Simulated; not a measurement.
# Tl on a B site in BP

Aim: make a Tl on a B site in a supercell of 32 atoms of BP, relax it, in the charges +1, 0, -1, and find its formation energy, moment and surroundings.

Method: DFT PBE, scalar-relativistic, plane waves, PAW.

2 further runs of the same task are left out: 2 set aside as unsound or not needed.

## Step 1: The system as given

Symmetry: F-43m, No. 216, cubic system. The conventional cell has a = 4.548 Å, b = 4.548 Å, c = 4.548 Å, α = 90.00°, β = 90.00°, γ = 90.00°. B (site symmetry -43m) is surrounded by 4 P at 1.97 Å. P (site symmetry -43m) is surrounded by 4 B at 1.97 Å.

Structure file:

```cif
data_structure
_symmetry_space_group_name_H-M 'F-43m'
_symmetry_Int_Tables_number 216
_cell_length_a 4.5482
_cell_length_b 4.5482
_cell_length_c 4.5482
_cell_angle_alpha 90.000
_cell_angle_beta 90.000
_cell_angle_gamma 90.000
_cell_volume 94.08
loop_
_atom_site_label
_atom_site_type_symbol
_atom_site_symmetry_multiplicity
_atom_site_Wyckoff_symbol
_atom_site_fract_x
_atom_site_fract_y
_atom_site_fract_z
_atom_site_occupancy
B1 B 4 a 0.00000 0.00000 0.00000 1
P1 P 4 d 0.25000 0.25000 0.75000 1
```

It goes back to an entry of the Materials Project.

It is the result of an earlier relaxation at this level (volume 11.76 Å³/atom; gap on the mesh: 1.25 eV).

The host's static dielectric tensor, from an earlier linear-response run, has a mean of 9.26.


## Step 2: Making the defect

The atom at (0.250, 0.500, 0.250) of the supercell is replaced. The other atoms start on their ideal sites. Its neighbours are 4 P at 1.97 Å.

## Step 3: Relaxing the defect, charge 0

input.yaml

```yaml
crystal:
  lattice:
    - [-4.5481928018, -4.5481928018, 4.5481928018]
    - [4.5481928018, -4.5481928018, -4.5481928018]
    - [4.5481928018, 4.5481928018, 4.5481928018]
  atoms:
    - { symbol: Tl, position: [0.25, 0.5, 0.25] }
    - { symbol: B, position: [0.0, 0.5, 0.5] }
    - { symbol: B, position: [0.5, 0.25, 0.25] }
    - { symbol: B, position: [0.25, 0.25, 0.5] }
    - { symbol: B, position: [0.0, 0.25, 0.75] }
    - { symbol: B, position: [0.75, 0.5, 0.75] }
    - { symbol: B, position: [0.5, 0.5, 0.0] }
    - { symbol: B, position: [0.0, 0.75, 0.25] }
    - { symbol: B, position: [0.75, 0.0, 0.25] }
    - { symbol: B, position: [0.5, 0.0, 0.5] }
    - { symbol: B, position: [0.25, 0.0, 0.75] }
    - { symbol: B, position: [0.0, 0.0, 0.0] }
    - { symbol: B, position: [0.75, 0.25, 0.0] }
    - { symbol: B, position: [0.75, 0.75, 0.5] }
    - { symbol: B, position: [0.5, 0.75, 0.75] }
    - { symbol: B, position: [0.25, 0.75, 0.0] }
    - { symbol: P, position: [0.25, 0.75, 0.25] }
    - { symbol: P, position: [0.0, 0.75, 0.5] }
    - { symbol: P, position: [0.5, 0.5, 0.25] }
    - { symbol: P, position: [0.25, 0.5, 0.5] }
    - { symbol: P, position: [0.0, 0.5, 0.75] }
    - { symbol: P, position: [0.75, 0.75, 0.75] }
    - { symbol: P, position: [0.5, 0.75, 0.0] }
    - { symbol: P, position: [0.0, 0.0, 0.25] }
    - { symbol: P, position: [0.75, 0.25, 0.25] }
    - { symbol: P, position: [0.5, 0.25, 0.5] }
    - { symbol: P, position: [0.25, 0.25, 0.75] }
    - { symbol: P, position: [0.0, 0.25, 0.0] }
    - { symbol: P, position: [0.75, 0.5, 0.0] }
    - { symbol: P, position: [0.75, 0.0, 0.5] }
    - { symbol: P, position: [0.5, 0.0, 0.75] }
    - { symbol: P, position: [0.25, 0.0, 0.0] }
  host:
    lattice:
      - [0.0, 2.2740964009, 2.2740964009]
      - [2.2740964009, 0.0, 2.2740964009]
      - [2.2740964009, 2.2740964009, 0.0]
    atoms:
      - { symbol: B, position: [0.0, 0.0, 0.0] }
      - { symbol: P, position: [0.25, 0.25, 0.25] }
basis:
  ecutwfc: 420
  xc_grid: 2
kpoints:
  mp_grid: { grid: [1, 1, 1], shift: [0.0, 0.0, 0.0] }
hamiltonian:
  xc: pbe
scf:
  occupations: { method: gaussian, width: 0.01 }
output:
  forces: true
  stress: false
  eigenvalues: true
  charged_corrections:
    defect_position: [0.25, 0.5, 0.25]
    epsilon: [[9.2563, 0.0, 0.0], [0.0, 9.2563, 0.0], [0.0, 0.0, 9.2563]]
relax:
  adjacent_minimum: "off"
  f_tol: 0.025
  max_steps: 45
```

On the command line:

```console
$ dft run input.yaml --threads 4 --pin off --max-ram 10240MiB --backend cpu --events-out ev --progress --plain --runs-dir out
```

The program printed, cut to the lines that bear on the results:

```text
Warning: RAYON_NUM_THREADS=4 ignored (pool sized by the plan → 4); use --threads N
[...]
Pseudopotentials: kind: paw
Pseudopotential: Tl, paw, valence charge 13, recommended cutoff 420 eV (normal), Tl.paw
Pseudopotential: B, paw, valence charge 3, recommended cutoff 420 eV (normal), B.paw
Pseudopotential: P, paw, valence charge 5, recommended cutoff 420 eV (normal), P.paw
Functional definition: PBE
[...]
Crystal: 32 atoms, lattice volume = 376.337 Å³
Basis set: ecut = 420 eV, 7395 PW (Γ), exchange–correlation on 108×108×108 points (8 copies of the dense FFT grid, shifted against one another)
Bands: 101, of which v1, the nominal top of the filled ones, is band 69 counted from 1 (68 counted from 0)
Symmetry: 24 space group operations
Space group: I-43m (ITA 217), of the structure as read, at distance tolerance 7.2e-5 Å
k-points: 1
[...]
SCF iter   1: F=—  HF=-25866.413292 eV  |F-HF|=—  |Δ(HF+E_count)|=         —  Δρ=5.80e-3  dr2=1.31e-1  ethr=1.77e-3  ⟨swp⟩=9.0  Hψ=556  notcnv=0  defer=6
[...]
relax step   1: F+E_penalty+E_count = -25866.37153134 eV  Δ(F+E_penalty+E_count) = +0.000e0 eV  max|allowed force component| = 9.165e0 eV/Å  Δτ_max = 0.0000 Å  (6 SCF iters, dr2 threshold 1.56e-5 eV, accepted)
[...]
relax step   2: F+E_penalty+E_count = -25874.12470272 eV  Δ(F+E_penalty+E_count) = -7.753e0 eV  max|allowed force component| = 2.901e0 eV/Å  Δτ_max = 0.1923 Å  (5 SCF iters, dr2 threshold 1.00e-4 eV, accepted)
[...]
relax step   3: F+E_penalty+E_count = -25875.87511026 eV  Δ(F+E_penalty+E_count) = -1.750e0 eV  max|allowed force component| = 9.616e-1 eV/Å  Δτ_max = 0.1114 Å  (5 SCF iters, dr2 threshold 1.00e-4 eV, accepted)
[...]
SCF iter   3: F=—  HF=-25876.101790 eV  |F-HF|=—  |Δ(HF+E_count)|=   8.38e-4  Δρ=3.70e-4  dr2=3.74e-4  ethr=5.92e-6  ⟨swp⟩=3.0  Hψ=149  notcnv=0  defer=26
```

## Step 4: More of the same log: Tl on a B site (a), charge +0, atoms relaxed at the host's cell

Output, continued, cut to the lines that bear on the results:

```text
SCF iter   4: F=-25876.101828 eV  HF=-25876.101829 eV  |F-HF|=1.34e-6  |Δ(HF+E_count)|=   3.93e-5  Δρ=6.22e-5  dr2=1.80e-5  ethr=6.71e-8  ⟨swp⟩=14.0  Hψ=667  notcnv=0
[...]
relax step   4: F+E_penalty+E_count = -25876.10182768 eV  Δ(F+E_penalty+E_count) = -2.267e-1 eV  max|allowed force component| = 9.353e-2 eV/Å  Δτ_max = 0.0566 Å  (4 SCF iters, dr2 threshold 9.26e-5 eV, accepted)
[...]
relax step   5: F+E_penalty+E_count = -25876.10519432 eV  Δ(F+E_penalty+E_count) = -3.367e-3 eV  max|allowed force component| = 5.624e-3 eV/Å  Δτ_max = 0.0073 Å  (5 SCF iters, accepted)
SCF converged after 5 iterations
Free energy (F): -25876.105194 eV
[...]
E sigma→0 (E₀):  -25876.105194 eV
Fermi energy:    10.613645 eV
[...]
--- Forces (eV/Å), atoms counted from 1 ---
  atom   1  Tl    -0.00000000     0.00000000    -0.00000000
  atom   2  B      0.00088203     0.00088203     0.00388079
[...]
    - { symbol: P, position: [0.745470790978292, 0.7413840707289165, 0.745470790978292] }
    - { symbol: P, position: [0.5040867202493755, 0.7540867202493755, 0.008615929271083386] }
    - { symbol: P, position: [-0.004086720249375522, 0.004529209021707864, 0.24999999999999994] }
    - { symbol: P, position: [0.7545292090217077, 0.24591327975062438, 0.24999999999999994] }
    - { symbol: P, position: [0.5040867202493755, 0.25861592927108334, 0.5040867202493755] }
    - { symbol: P, position: [0.24999999999999997, 0.2459132797506244, 0.7545292090217077] }
    - { symbol: P, position: [-0.046663704535900935, 0.20333629546409904, -0.04666370453590095] }
    - { symbol: P, position: [0.7545292090217078, 0.4999999999999999, -0.004086720249375508] }
    - { symbol: P, position: [0.745470790978292, -0.004529209021707864, 0.49138407072891654] }
    - { symbol: P, position: [0.49138407072891654, -0.004529209021707864, 0.745470790978292] }
    - { symbol: P, position: [0.24999999999999994, 0.004529209021707864, -0.004086720249375522] }
```

It took 9.4 s on 4 threads of Intel Xeon Platinum 8259CL at 2.50GHz (Skylake/Cascade Lake), shared host; peak memory 0.56 GiB.

The steps of the relaxation:

| step | energy from step 1 (eV/cell) | largest force component (eV/Å) |
| --- | --- | --- |
| 1 | 0.0000 | 9.1651 |
| 2 | -7.7532 | 2.9013 |
| 3 | -9.5036 | 0.9616 |
| 4 | -9.7303 | 0.0935 |
| 5 | -9.7337 | 0.0056 |

Step 1 is the start.

The largest move, 0.37 Å, is shared by several atoms, P19 among them.

## Step 5: Charge state +1

The start comes from the relaxed geometry of the nearest charge.

input.yaml

```yaml
crystal:
  lattice:
    - [-4.5481928018, -4.5481928018, 4.5481928018]
    - [4.5481928018, -4.5481928018, -4.5481928018]
    - [4.5481928018, 4.5481928018, 4.5481928018]
  atoms:
    - { symbol: Tl, position: [0.25, 0.5, 0.25], spin: 0.2 }
    - { symbol: B, position: [-0.0039854348, 0.5, 0.5088235013] }
    - { symbol: B, position: [0.5088235013, 0.2460145652, 0.25] }
    - { symbol: B, position: [0.25, 0.2460145652, 0.5088235013] }
    - { symbol: B, position: [-0.0088235013, 0.2411764987, 0.7371910639] }
    - { symbol: B, position: [0.75, 0.5, 0.75] }
    - { symbol: B, position: [0.5088235013, 0.5, -0.0039854348] }
    - { symbol: B, position: [-0.0039854348, 0.7588235013, 0.25] }
    - { symbol: B, position: [0.75, 0.0, 0.25] }
    - { symbol: B, position: [0.5039854348, 0.0128089361, 0.5039854348] }
    - { symbol: B, position: [0.25, 0.0, 0.75] }
    - { symbol: B, position: [-0.0088235013, -0.0128089361, -0.0088235013] }
    - { symbol: B, position: [0.7371910639, 0.2411764987, -0.0088235013] }
    - { symbol: B, position: [0.7628089361, 0.7539854348, 0.5039854348] }
    - { symbol: B, position: [0.5039854348, 0.7539854348, 0.7628089361] }
    - { symbol: B, position: [0.25, 0.7588235013, -0.0039854348] }
    - { symbol: P, position: [0.25, 0.7966637045, 0.25], spin: 0.2 }
    - { symbol: P, position: [0.0086159293, 0.7540867202, 0.5040867202] }
    - { symbol: P, position: [0.5466637045, 0.5, 0.25], spin: 0.2 }
    - { symbol: P, position: [0.25, 0.5, 0.5466637045], spin: 0.2 }
    - { symbol: P, position: [-0.0040867202, 0.5, 0.754529209] }
    - { symbol: P, position: [0.745470791, 0.7413840707, 0.745470791] }
    - { symbol: P, position: [0.5040867202, 0.7540867202, 0.0086159293] }
    - { symbol: P, position: [-0.0040867202, 0.004529209, 0.25] }
    - { symbol: P, position: [0.754529209, 0.2459132798, 0.25] }
    - { symbol: P, position: [0.5040867202, 0.2586159293, 0.5040867202] }
    - { symbol: P, position: [0.25, 0.2459132798, 0.754529209] }
    - { symbol: P, position: [-0.0466637045, 0.2033362955, -0.0466637045], spin: 0.2 }
    - { symbol: P, position: [0.754529209, 0.5, -0.0040867202] }
    - { symbol: P, position: [0.745470791, -0.004529209, 0.4913840707] }
    - { symbol: P, position: [0.4913840707, -0.004529209, 0.745470791] }
    - { symbol: P, position: [0.25, 0.004529209, -0.0040867202] }
  host:
    lattice:
      - [0.0, 2.2740964009, 2.2740964009]
      - [2.2740964009, 0.0, 2.2740964009]
      - [2.2740964009, 2.2740964009, 0.0]
    atoms:
      - { symbol: B, position: [0.0, 0.0, 0.0] }
      - { symbol: P, position: [0.25, 0.25, 0.25] }
total_charge: 1
basis:
  ecutwfc: 420
  xc_grid: 2
kpoints:
  mp_grid: { grid: [1, 1, 1], shift: [0.0, 0.0, 0.0] }
hamiltonian:
  xc: pbe
scf:
  occupations: { method: gaussian, width: 0.01 }
output:
  forces: true
  stress: false
  eigenvalues: true
  populations: true
  charged_corrections:
    defect_position: [0.25, 0.5, 0.25]
    epsilon: [[9.2563, 0.0, 0.0], [0.0, 9.2563, 0.0], [0.0, 0.0, 9.2563]]
magnetization:
  spin_polarized: true
relax:
  adjacent_minimum: "off"
  f_tol: 0.025
  max_steps: 45
```

On the command line:

```console
$ dft run input.yaml --threads 4 --pin off --max-ram 10240MiB --backend cpu --events-out ev --progress --plain --runs-dir out
```

The program printed, cut to the lines that bear on the results:

```text
Warning: RAYON_NUM_THREADS=4 ignored (pool sized by the plan → 4); use --threads N
[...]
[... 5 set-up lines as earlier in the session ...]
[...]
Crystal: 32 atoms, lattice volume = 376.337 Å³
Basis set: ecut = 420 eV, 7395 PW (Γ), exchange–correlation on 108×108×108 points (8 copies of the dense FFT grid, shifted against one another)
Bands: 101, of which v1, the nominal top of the filled ones, is band 69 counted from 1 (68 counted from 0)
[... 2 set-up lines as earlier in the session ...]
[...]
spin-set hold released at iteration 7 (site moments contracting): the magnetisation degrees of freedom join the quasi-Newton model from the next iteration; the mixer history was flushed
[...]
relax step   1: F+E_penalty+E_count = -25886.50479851 eV  Δ(F+E_penalty+E_count) = +0.000e0 eV  max|allowed force component| = 1.664e-1 eV/Å  Δτ_max = 0.0000 Å  (10 SCF iters, dr2 threshold 1.56e-5 eV, accepted)
[...]
relax step   2: F+E_penalty+E_count = -25886.51800794 eV  Δ(F+E_penalty+E_count) = -1.321e-2 eV  max|allowed force component| = 8.648e-2 eV/Å  Δτ_max = 0.0104 Å  (4 SCF iters, dr2 threshold 1.73e-6 eV, accepted)
[...]
relax step   3: F+E_penalty+E_count = -25886.52153336 eV  Δ(F+E_penalty+E_count) = -3.525e-3 eV  max|allowed force component| = 4.866e-3 eV/Å  Δτ_max = 0.0039 Å  (5 SCF iters, accepted)
SCF converged after 5 iterations
Magnetization: 1.0000 μB (69.0000 up, 68.0000 down)
Absolute magnetization: 1.0182 μB (∫|ρ↑−ρ↓|, with the PAW one-centre terms)
Spin contamination: 0.0003 ħ² per cell (⟨S²⟩ above its minimum at these occupations)
```

(Part 1 of 2 ends here.)
